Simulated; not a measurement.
# GeI4: what a guessed cell relaxes into, part 3 of 3

Where does this trial cell of GeI4 go when cell and atoms are let free?

DFT PBE, scalar-relativistic, plane waves, PAW. Earlier steps stand in the parts before.

## (4) Full relaxation

The end of the coarse run is made exact in the group found at a tolerance of 0.06 Å and reduced to its primitive cell.

File input.yaml:

```yaml
crystal:
  lattice:
    - [2.0730657642, 1.196885077, 13.2415431655]
    - [-2.0730657642, 1.196885077, 13.2415431655]
    - [0.0, -2.3937701541, 13.2415431655]
  atoms:
    - { symbol: Ge, position: [0.0, 0.0, 0.0] }
    - { symbol: I, position: [0.3790897902, 0.3790897902, 0.3790897902] }
    - { symbol: I, position: [0.8016256039, 0.8016256039, 0.8016256039] }
    - { symbol: I, position: [0.1983743961, 0.1983743961, 0.1983743961] }
    - { symbol: I, position: [0.6209102098, 0.6209102098, 0.6209102098] }
basis:
  ecutwfc: 420
kpoints:
  mp_grid: { grid: [12, 12, 12] }
hamiltonian:
  xc: pbe
scf:
  occupations: { method: gaussian, width: 0.1 }
output:
  forces: true
  stress: true
  eigenvalues: true
relax:
  adjacent_minimum: "off"
  f_tol: 0.01
  max_steps: 80
  cell: { stress_tol: 0.05 }
```

Launch:

```
> dft run input.yaml --threads 1 --pin off --max-ram 2560MiB --backend cpu --events-out ev --progress --plain --runs-dir out
```

The program printed:

```text
Warning: RAYON_NUM_THREADS=1 ignored (pool sized by the plan → 1); use --threads N
basis.fft_grid_basis auto: the FFT boxes are laid along the combinations [[1, 0, -1], [0, 1, -1], [0, 0, 1]] of the cell's own vectors, 4.146, 4.146 and 13.456 Å long. The dense box has 30×30×90 points. Along the cell's own vectors, as sized, it would have 90×90×90, 9.00 times as many. Of the 12 symmetry operations that the crystal satisfies within crystal.symmetry.tolerance (time reversal apart; of a slab, those that keep its plane) the dense box along the cell's own vectors carries 12, and the one as laid loses 8 of those. basis.fft_grid_basis: typed keeps the cell's own vectors: state it where this run's energies or levels are differenced outside the engine with another run's, or held beside a run that keeps those vectors.
Engine: dft, aarch64-unknown-linux-gnu
Pseudopotentials: kind: paw
Pseudopotential: Ge, paw, valence charge 14, recommended cutoff 420 eV (normal), Ge.paw
Pseudopotential: I, paw, valence charge 17, recommended cutoff 420 eV (normal), I.paw
Functional definition: PBE
  parameter kappa = 0.804
  parameter beta = 0.06672455060314922
  exchange = pbe_x(kappa = kappa, mu = beta*pi^2/3)
  correlation = pbe_c(beta = beta)
Crystal: 5 atoms, lattice volume = 197.131 Å³
Basis set: ecut = 420 eV, 3825 PW (Γ), FFT grids on a1−a3, a2−a3, a3, exchange–correlation on 60×60×180 points (8 copies of the dense FFT grid, shifted against one another)
Bands: 50, of which v1, the nominal top of the filled ones, is band 41 counted from 1 (40 counted from 0)
Symmetry: 12 space group operations
Space group: R-3m (ITA 166), of the structure as read, at distance tolerance 5.8e-5 Å
k-points: 189 of 1728
Non-local potential: Ge, projectors of the file, l = 0: 2, l = 1: 2, l = 2: 3, l = 3: 1
Non-local potential: I, projectors of the file, l = 0: 2, l = 1: 2, l = 2: 2, l = 3: 2
PAW form: soft (Blöchl's): semilocal exchange-correlation on the pseudo side does not see the compensation charge
PAW one-centre angular grid: Ge, 590 points (default); XC on 64 Gauss nodes
PAW one-centre angular grid: I, 590 points (default); XC on 64 Gauss nodes
Initial density: superposition of atomic densities (neutral atoms: chi_scale 0, normalization atom), corrected by the library's trained network
Initial wavefunctions: pseudopotential atomic-orbital guess
Functional: x = pbe(κ = 0.804, μ = 0.2195149727645171), c = pbe(β = 0.06672455060314922)
SCF iter   1: F=—  HF=-34346.397574 eV  |F-HF|=—  |Δ(HF+E_count)|=         —  Δρ=2.33e-3  dr2=1.35e-1  ethr=1.77e-3  ⟨swp⟩=9.6  Hψ=41180  notcnv=0  defer=149
preconditioner: auto → LDOS  [metal: Δε(μ)=0.001 eV  Ē_g=9.502 eV  σ=0.100 eV  W_gap=0.00  n_scr=44 (ndim 8)  ℏωp=15.0 eV  f_vac=0.089  D(μ)=7.24/eV (n_scr^D=58)  β→1.0]
SCF iter   2: F=—  HF=-34346.370404 eV  |F-HF|=—  |Δ(HF+E_count)|=   2.72e-2  Δρ=1.53e-3  dr2=1.43e-2  ethr=1.64e-4  ⟨swp⟩=2.5  Hψ=18892  notcnv=0  defer=599
SCF iter   3: F=—  HF=-34346.369152 eV  |F-HF|=—  |Δ(HF+E_count)|=   1.25e-3  Δρ=1.74e-3  dr2=1.40e-2  ethr=1.75e-5  ⟨swp⟩=2.0  Hψ=16896  notcnv=0  defer=599
SCF iter   4: F=—  HF=-34346.365884 eV  |F-HF|=—  |Δ(HF+E_count)|=   3.27e-3  Δρ=4.00e-4  dr2=1.81e-3  ethr=1.71e-5  ⟨swp⟩=2.0  Hψ=16552  notcnv=0  defer=599
SCF iter   5: F=—  HF=-34346.365629 eV  |F-HF|=—  |Δ(HF+E_count)|=   2.55e-4  Δρ=1.44e-4  dr2=6.27e-5  ethr=2.21e-6  ⟨swp⟩=2.2  Hψ=11711  notcnv=0  defer=599
SCF iter   6: F=—  HF=-34346.365717 eV  |F-HF|=—  |Δ(HF+E_count)|=   8.77e-5  Δρ=6.72e-5  dr2=3.25e-5  ethr=7.64e-8  ⟨swp⟩=2.0  Hψ=13428  notcnv=0  defer=641
SCF iter   7: F=—  HF=-34346.365717 eV  |F-HF|=—  |Δ(HF+E_count)|=   7.70e-7  Δρ=1.99e-5  dr2=1.10e-6  ethr=3.96e-8  ⟨swp⟩=2.0  Hψ=11447  notcnv=0  defer=641
SCF iter   8: F=—  HF=-34346.365718 eV  |F-HF|=—  |Δ(HF+E_count)|=   3.68e-7  Δρ=8.66e-6  dr2=2.44e-7  ethr=1.34e-9  ⟨swp⟩=2.0  Hψ=16670  notcnv=0  defer=641
SCF iter   9: F=-34346.365718 eV  HF=-34346.365718 eV  |F-HF|=7.81e-9  |Δ(HF+E_count)|=   1.81e-8  Δρ=2.50e-6  dr2=1.48e-8  ethr=1.22e-10  ⟨swp⟩=14.5  Hψ=44726  notcnv=0
SCF 1 converged in 9 iterations: F = -34346.365718 eV  dr2 = 1.48e-8
relax step   1: F+E_penalty+E_count = -34346.36571780 eV  Δ(F+E_penalty+E_count) = +0.000e0 eV  max|allowed force component| = 4.939e-2 eV/Å  Δτ_max = 0.0000 Å  P = -0.021 GPa  Ω = 197.131 Å³  (9 SCF iters, dr2 threshold 1.00e-7 eV, accepted)
Crystal: 5 atoms, lattice volume = 196.827 Å³
Basis set: ecut = 420 eV, 3819 PW (Γ), FFT grids on a1−a3, a2−a3, a3, exchange–correlation on 60×60×180 points (8 copies of the dense FFT grid, shifted against one another)
Initial density: handed on by an earlier stage of this run
Initial wavefunctions: those handed on with the density
iter 1 solved again at ethr=5.64e-7 eV; its pass at ethr=3.10e-3 eV (dr2=4.62e-4 eV) is discarded
SCF iter   1: F=—  HF=-34346.366597 eV  |F-HF|=—  |Δ(HF+E_count)|=         —  Δρ=2.97e-4  dr2=4.22e-4  ethr=5.64e-7  ⟨swp⟩=2.4  Hψ=43160  notcnv=0
preconditioner: auto → LDOS  [metal: Δε(μ)=0.001 eV  Ē_g=9.551 eV  σ=0.100 eV  W_gap=0.00  n_scr=44 (ndim 8)  ℏωp=15.0 eV  f_vac=0.085  D(μ)=7.27/eV (n_scr^D=58)  β→1.0]
SCF iter   2: F=—  HF=-34346.366545 eV  |F-HF|=—  |Δ(HF+E_count)|=   5.16e-5  Δρ=2.32e-4  dr2=2.54e-4  ethr=5.15e-7  ⟨swp⟩=2.0  Hψ=15357  notcnv=0
SCF iter   3: F=—  HF=-34346.366504 eV  |F-HF|=—  |Δ(HF+E_count)|=   4.11e-5  Δρ=6.13e-5  dr2=2.83e-5  ethr=3.10e-7  ⟨swp⟩=2.0  Hψ=15312  notcnv=0
SCF iter   4: F=—  HF=-34346.366551 eV  |F-HF|=—  |Δ(HF+E_count)|=   4.63e-5  Δρ=3.01e-5  dr2=6.72e-6  ethr=3.45e-8  ⟨swp⟩=2.0  Hψ=17158  notcnv=0
SCF iter   5: F=—  HF=-34346.366550 eV  |F-HF|=—  |Δ(HF+E_count)|=   9.71e-7  Δρ=6.64e-6  dr2=2.60e-7  ethr=8.20e-9  ⟨swp⟩=2.8  Hψ=16536  notcnv=0
SCF iter   6: F=-34346.366550 eV  HF=-34346.366550 eV  |F-HF|=7.49e-10  |Δ(HF+E_count)|=   1.36e-8  Δρ=2.71e-6  dr2=2.97e-8  ethr=1.86e-10  ⟨swp⟩=8.2  Hψ=39009  notcnv=0
SCF 2 converged in 6 iterations: F = -34346.366550 eV  dr2 = 2.97e-8
relax step   2: F+E_penalty+E_count = -34346.36654955 eV  Δ(F+E_penalty+E_count) = -8.318e-4 eV  max|allowed force component| = 6.531e-3 eV/Å  Δτ_max = 0.0101 Å  P = -0.023 GPa  Ω = 196.827 Å³  energy of the carried Pulay correction = +3.101e-5 eV  (6 SCF iters, dr2 threshold 1.52e-7 eV, accepted)
Basis set: ecut = 420 eV, 3819 PW (Γ), FFT grids on a1−a3, a2−a3, a3, exchange–correlation on 60×60×192 points (8 copies of the dense FFT grid, shifted against one another)
Initial wavefunctions: pseudopotential atomic-orbital guess (no wavefunctions were taken with the density)
iter 1 solved again at ethr=9.15e-7 eV; its pass at ethr=3.10e-3 eV (dr2=7.50e-4 eV) is discarded
SCF iter   1: F=—  HF=-34346.366475 eV  |F-HF|=—  |Δ(HF+E_count)|=         —  Δρ=9.70e-6  dr2=4.08e-8  ethr=9.15e-7  ⟨swp⟩=3.1  Hψ=64661  notcnv=0
eigensolver tolerance schedule: the retry pair's looser diagonalisation over-reported the residual by 18373.27 of it (diagonalisation noise at an unbounded share of the residual, at the tolerance the schedule requests for it); recorded, not acted on — ethr = c·dr2/N_el stays at c = 1.0e-1
preconditioner: auto → LDOS  [metal: Δε(μ)=0.001 eV  Ē_g=9.552 eV  σ=0.100 eV  W_gap=0.01  n_scr=44 (ndim 8)  ℏωp=15.0 eV  f_vac=0.086  D(μ)=7.25/eV (n_scr^D=58)  β→1.0]
SCF iter   2: F=—  HF=-34346.366519 eV  |F-HF|=—  |Δ(HF+E_count)|=   4.39e-5  Δρ=2.00e-6  dr2=1.92e-8  ethr=4.98e-11  ⟨swp⟩=3.6  Hψ=21556  notcnv=0
SCF iter   3: F=—  HF=-34346.366519 eV  |F-HF|=—  |Δ(HF+E_count)|=   3.98e-9  Δρ=1.55e-6  dr2=1.68e-8  ethr=2.34e-11  ⟨swp⟩=3.0  Hψ=17504  notcnv=0
SCF iter   4: F=—  HF=-34346.366519 eV  |F-HF|=—  |Δ(HF+E_count)|=   6.40e-9  Δρ=4.12e-7  dr2=8.52e-10  ethr=2.05e-11  ⟨swp⟩=2.0  Hψ=16843  notcnv=0
SCF iter   5: F=—  HF=-34346.366519 eV  |F-HF|=—  |Δ(HF+E_count)|=   3.40e-9  Δρ=2.50e-7  dr2=1.39e-10  ethr=1.04e-12  ⟨swp⟩=2.0  Hψ=11309  notcnv=0
SCF iter   6: F=-34346.366519 eV  HF=-34346.366519 eV  |F-HF|=2.18e-10  |Δ(HF+E_count)|=   3.25e-9  Δρ=7.98e-8  dr2=1.57e-11  ethr=1.00e-12  ⟨swp⟩=8.6  Hψ=37829  notcnv=0
SCF 3 converged in 6 iterations: F = -34346.366519 eV  dr2 = 1.57e-11
relax step   3: F+E_penalty+E_count = -34346.36651892 eV  Δ(F+E_penalty+E_count) = +3.063e-5 eV  max|allowed force component| = 6.472e-3 eV/Å  Δτ_max = 0.0000 Å  P = -0.023 GPa  Ω = 196.827 Å³  stress off target by 3.91e-2 GPa  SCF on the basis re-selected at this cell (its energy is not comparable with the rows above)  (6 SCF iters)
basis re-selected at this cell: Δ(F+E_penalty+E_count) = +3.063e-5 eV, ΔP = +0.000 GPa vs the last step (what re-selecting the basis moved, of the pressure what is left beyond the Pulay correction that the steps carried, after the strain that the cell walked since its last selection, with what the two solves' SCF thresholds leave and, on support functions, any second-order correction that the steps lacked; it is no measure of the basis error at this ecutwfc). The dense FFT grid was sized anew with the basis: this SCF ran on 30×30×96 points, the steps before it on 30×30×90, so part of this shift can come from that change (see relax.cell in the input reference). This SCF's stress stands 3.91e-2 GPa from its target on what of the cell is left free (relax.cell.stress_tol is 5.00e-2 GPa) and its largest allowed force component is 6.47e-3 eV/Å (relax.f_tol is 1.00e-2 eV/Å): within both
SCF converged after 6 iterations
Free energy (F): -34346.366519 eV
Harris-Foulkes:  -34346.366519 eV  (|F-HF|=2.18e-10)
Internal energy: -34346.330270 eV  (E = F + TS)
E sigma→0 (E₀):  -34346.348394 eV
Entropy (-TS):   -0.036249 eV (-7.250 meV/atom)
Fermi energy:    5.180154 eV
--- Per-component energies (eV) ---
  E_band       = -1758.352562
  E_kinetic    = 860.117345
  E_local      = -11287.205791  (includes V_loc(G=0)·N_el)
  E_nonlocal   = 45.483743
  E_hartree    = 5577.523055
  E_xc         = -584.555220
  E_vxc        = -574.065935  (∫ρ·V_xc dr)
  E_paw        = -21272.979724  (= ΣΔE_a)
  E_vpaw       = -1957.728245  (= ΣTr[D̂ρ^β])
  E_aug_tail   = 0.000230  (compensation charges beyond the density's cutoff)
  E_ewald      = -7684.713907
  E_smearing   = -0.036249  (= −TS)
  E_closure    = -0.000000  (closes the sum)
  Σ components = -34346.366519   (vs F -34346.366519, Δ=0.00e0)
--- Forces (eV/Å), atoms counted from 1 ---
  atom   1  Ge     0.00000000     0.00000000     0.00000000
  atom   2  I      0.00000000    -0.00000000     0.00449790
  atom   3  I      0.00000000     0.00000000    -0.00647243
  atom   4  I      0.00000000    -0.00000000     0.00647243
  atom   5  I      0.00000000     0.00000000    -0.00449790
  max |Σ_I F_I| component: 2.60e-18 eV/Å
--- Stress (GPa, compression-positive) ---
       -0.039111       0.000000       0.000000
        0.000000      -0.039111      -0.000000
        0.000000      -0.000000       0.008455
  P = ⅓ Tr σ = -0.0233 GPa (-0.233 kbar)
--- Band table (eV; the first three rows and the last of 189) ---
  k-point 0: bands = ["-39.5508", "-39.5507", "-39.5444", "-39.5444", "-39.5442", "-39.5442", "-39.5258", "-39.5258", "-39.5258", "-39.5258", "-39.3068", "-39.3057", "-39.2867", "-39.2867", "-39.2822", "-39.2822", "-39.2236", "-39.2236", "-39.2234", "-39.2234", "-19.4346", "-19.4346", "-19.4340", "-19.4314", "-19.4314", "-8.0185", "-7.3450", "-7.2832", "-6.1671", "-2.0286", "2.3705", "2.7540", "3.8324", "3.8324", "4.0614", "4.0614", "4.5557", "4.6166", "4.6166", "5.1433", "5.3971", "5.3971", "7.2263", "7.5910", "7.5910", "11.0115", "11.4388", "11.6178", "12.4970", "12.4970"]
  k-point 1: bands = ["-39.5508", "-39.5507", "-39.5444", "-39.5444", "-39.5443", "-39.5442", "-39.5258", "-39.5258", "-39.5257", "-39.5257", "-39.3067", "-39.3057", "-39.2867", "-39.2866", "-39.2823", "-39.2822", "-39.2237", "-39.2236", "-39.2233", "-39.2233", "-19.4348", "-19.4346", "-19.4339", "-19.4315", "-19.4313", "-7.9734", "-7.3180", "-7.2467", "-6.1577", "-2.0412", "2.3484", "2.7719", "3.3718", "3.6640", "3.7749", "4.0997", "4.2969", "4.5404", "4.7350", "5.2671", "5.3373", "5.3972", "7.4176", "7.6542", "7.6762", "11.2470", "11.5590", "11.8026", "12.0175", "12.6423"]
  k-point 2: bands = ["-39.5507", "-39.5506", "-39.5445", "-39.5444", "-39.5443", "-39.5443", "-39.5258", "-39.5257", "-39.5256", "-39.5255", "-39.3066", "-39.3057", "-39.2868", "-39.2865", "-39.2824", "-39.2821", "-39.2238", "-39.2236", "-39.2232", "-39.2230", "-19.4354", "-19.4344", "-19.4336", "-19.4315", "-19.4309", "-7.8434", "-7.2424", "-7.1424", "-6.1352", "-2.0937", "2.1896", "2.6982", "2.8267", "3.2386", "3.3602", "3.7854", "4.0649", "4.3653", "4.6144", "5.0217", "5.3735", "5.4529", "7.5046", "7.8761", "8.1675", "11.0713", "11.8152", "11.9723", "12.2476", "12.4167"]
  k-point 188: bands = ["-39.5508", "-39.5507", "-39.5444", "-39.5444", "-39.5442", "-39.5442", "-39.5258", "-39.5258", "-39.5258", "-39.5258", "-39.3068", "-39.3057", "-39.2867", "-39.2867", "-39.2822", "-39.2822", "-39.2236", "-39.2236", "-39.2234", "-39.2234", "-19.4346", "-19.4346", "-19.4340", "-19.4314", "-19.4314", "-8.0153", "-7.4033", "-7.2216", "-6.1752", "-2.0211", "2.0942", "3.3547", "3.8316", "3.8316", "3.9823", "4.0636", "4.0636", "4.6135", "4.6135", "5.3997", "5.3997", "5.4183", "7.1752", "7.5891", "7.5891", "11.2623", "11.3762", "11.6820", "12.1553", "12.4855"]
--- Relaxed structure (2 steps of the walk, 2 accepted, 1 SCFs on fresh bases) ---
  F+E_penalty+E_count = -34346.36651892 eV   max|allowed force component| = 6.472e-3 eV/Å   (the final SCF, on the basis selected at the relaxed cell)
  cell:  # Å, volume = 196.8270 Å³
    - [2.0702701000005574, 1.1952709995138662, 13.256839981406925]
    - [-2.0702701000005574, 1.1952709995138662, 13.256839981406925]
    - [-2.2875386213653114e-33, -2.3905419990777963, 13.256839981402411]
  atoms:
    - { symbol: Ge, position: [-1.0917178447971962e-20, -1.0917178447971812e-20, -1.091717844807336e-20] }
    - { symbol: I, position: [0.37903334692944585, 0.37903334692944585, 0.37903334692944585] }
    - { symbol: I, position: [0.8013709538431839, 0.8013709538431839, 0.8013709538431838] }
    - { symbol: I, position: [0.19862904615681623, 0.19862904615681623, 0.1986290461568162] }
    - { symbol: I, position: [0.6209666530705542, 0.6209666530705542, 0.6209666530705541] }
```

Run time: 4 min. Hardware: 1 thread of Arm Neoverse V2, shared host; peak memory 1.3 GiB.

Step by step:

```
step  E - E(step 1) (eV/cell)  largest force component (eV/Å)  pressure (GPa)  volume (Å³)
   1                   0.0000                          0.0494           -0.02       197.13
   2                  -0.0008                          0.0065           -0.02       196.83
   3                  -0.0008                          0.0065           -0.02       196.83
```

Step 1 is the start. Step 3 repeats the geometry before it on a plane-wave basis chosen anew for that cell, so its energy need not be comparable with the rows above.

Lengths and angles in the start's conventional setting:

|  | before | after | change |
| --- | --- | --- | --- |
| a (Å) | 4.146 | 4.141 | -0.1 % |
| b (Å) | 4.146 | 4.141 | -0.1 % |
| c (Å) | 39.725 | 39.771 | +0.1 % |
| volume (Å³/atom) | 39.43 | 39.37 | -0.2 % |
| shortest distance (Å) | 3.006 | 3.003 | -0.1 % |
| space group (0.01 Å) | R-3m | R-3m | same |

The run keeps the 12 symmetry operations of the start, so it could not have lowered the symmetry.

## (5) Results

What follows sums up all 3 parts. Changes of volume or cell count from the first structure of part 1.

```
                              quantity                                                                        value
symmetry at the end (tolerance 0.05 Å)                                                   space group R-3m (No. 166)
                     conventional cell  a = 4.141 Å, b = 4.141 Å, c = 39.771 Å, α = 90.00°, β = 90.00°, γ = 120.00°
                                volume                                                                39.37 Å³/atom
              energy over the elements                                                                +0.05 eV/atom
                       gap on the mesh                                                                 none (metal)
```

In words: The space group R-3m (No. 166) is kept, and the volume per atom shrinks by 5.0 % from the first guess. The formation energy is positive, so the separate elements lie lower. No finished test with a distortion of lower symmetry is shown, so the end may be a saddle point. Spin-orbit coupling is left out for I.
